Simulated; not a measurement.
# TiH+ (triplet): inputs that go wrong

2 inputs are run for TiH+ (triplet) as typed; the log has to tell whether the result can be used and what must change.

Computed with an electronic-structure code, Gaussian basis. Level: the settings change from run to run.

10 further runs of the same task are left out: 4 for a known fault of the program, 1 that didn't finish, 5 set aside as unsound or not needed.

## (1) The system

The geometry is a PBE0/def2-TZVP stationary point (not a proven minimum) of the parent state, kept for this charge and spin.

2 atoms, charge 1, spin multiplicity 3.

Atoms are counted from 1 here; the program's logs count them from 0.

Bond lengths: Ti1–H2 2.236 Å.

## (2) Input 1

in.yaml

```yaml
crystal:
  periodic: [false, false, false]
  atoms:
    - {symbol: Ti, position_ang: [0.300000, 0.000000, 2.285600]}
    - {symbol: H, position_ang: [0.000000, 0.000000, 2.235600]}
basis:
  gaussian: {orbitals: cc-pVDZ}
total_charge: 1
magnetization: {spin_polarized: false, initial_magnetization: 2}
correlation: {active_space: {window: {electrons: 2, orbitals: 4}, states: [{multiplicity: 3, weights: [1, 1]}], root: 0}}
scf: {lower_state_search: off}
output: {forces: true}
```

The run is started by

```console
dft run in.yaml --threads 1 --pin off --events-out ev --progress --plain --max-ram 2393MiB
```

The log of the run:

```text
Functional definition: HF
  name "HF"
  cite "Fock, Z. Phys. 61, 126 (1930) doi:10.1007/BF01340294"
  parent pbe
  exchange = exact_x
  correlation = 0
these checks for a lower state are left out or cut short: stability, starts, cluster_reference, orbital_swaps, neighbouring_geometries, increment
830 factors; integrals over basis functions are off by at most 2.6e-7 eV
mean field evaluation 1: about -22828.0359 eV, gradient 8.3e1 eV
mean field evaluation 2: about -22828.0403 eV, gradient 8.3e1 eV
mean field evaluation 4: about -22837.4521 eV, gradient 2.1e1 eV
mean field evaluation 8: about -22838.2812 eV, gradient 4.9e-1 eV
a density is far from that of the atoms, so the factors are made again for it
890 factors; integrals over basis functions are off by at most 2.3e-8 eV
mean field evaluation 16: about -22838.2854 eV, gradient 2.7e-6 eV
mean field -22838.28544921 eV, -839.2915099124 hartree, gradient 2.7e-6 eV, S^2 2.000000; 1 other end points of the search recorded, 0 dependent functions left out
reference -22838.28544921 eV, -839.2915099124 hartree; 12, 10 occupied and 36, 38 virtual orbitals, 890 factors
state -22838.41265273 eV, -839.2961845557 hartree
state -22837.77530691 eV, -839.2727625289 hartree
the calculation of the forces begins
Total energy: -22838.41265273 eV, -839.2961845557 hartree
Atom 0 at     0.300000     0.000000     2.285600 Å, force  1777.190818     0.000000   296.198470 eV/Å
Atom 1 at     0.000000     0.000000     2.235600 Å, force -1777.190818    -0.000000  -296.198470 eV/Å
Dipole moment:    -0.212214     0.000000    -0.035369 e Å
Checks for a lower state left out: stability, starts, cluster_reference, orbital_swaps, neighbouring_geometries, increment
```

Run time: 3.5 s. Hardware: 1 thread of Arm Neoverse V2, shared host.

**Diagnosis.** The run converged, which proves nothing about the input. One atom lies on top of another. The shortest distance is 0.30 Å, against 2.24 Å in the geometry of step 1. Its energy belongs to another geometry. To mend it, restore its position.

## (3) Input 2

in.yaml

```yaml
crystal:
  periodic: [false, false, false]
  atoms:
    - {symbol: Ti, position_ang: [0.000000, 0.000000, 0.000000]}
    - {symbol: H, position_ang: [0.000000, 0.000000, 2.235600]}
basis:
  gaussian: {orbitals: def2-SVPD}
total_charge: 1
correlation: {active_space: {window: {electrons: 4, orbitals: 4}}}
magnetization: {spin_polarized: true, initial_magnetization: 2}
```

The command is unchanged.

The log of the run:

```text
Error: invalid value for `correlation.active_space`: it starts from restricted Hartree–Fock orbitals; set hamiltonian.xc: hf without magnetization.spin_polarized
```

Run time: 0.03 s. Hardware: 1 thread of Arm Neoverse V2, shared host.

**Diagnosis.** The run was refused. An active space is asked on unrestricted orbitals. Fix: drop spin_polarized: true.

## (4) Summary

```tsv
input	level	ended	cause	time
1	CASSCF(2,4)/cc-pVDZ	converged	one atom lies on top of another	3.5 s
2	CASSCF(4,4)/def2-SVPD	refused	an active space is asked on unrestricted orbitals	0.03 s
```

1 converged, 1 refused. The input that converges on a wrong geometry or spin is the dangerous one: no error points at it, so geometry and ⟨S²⟩ have to be checked.
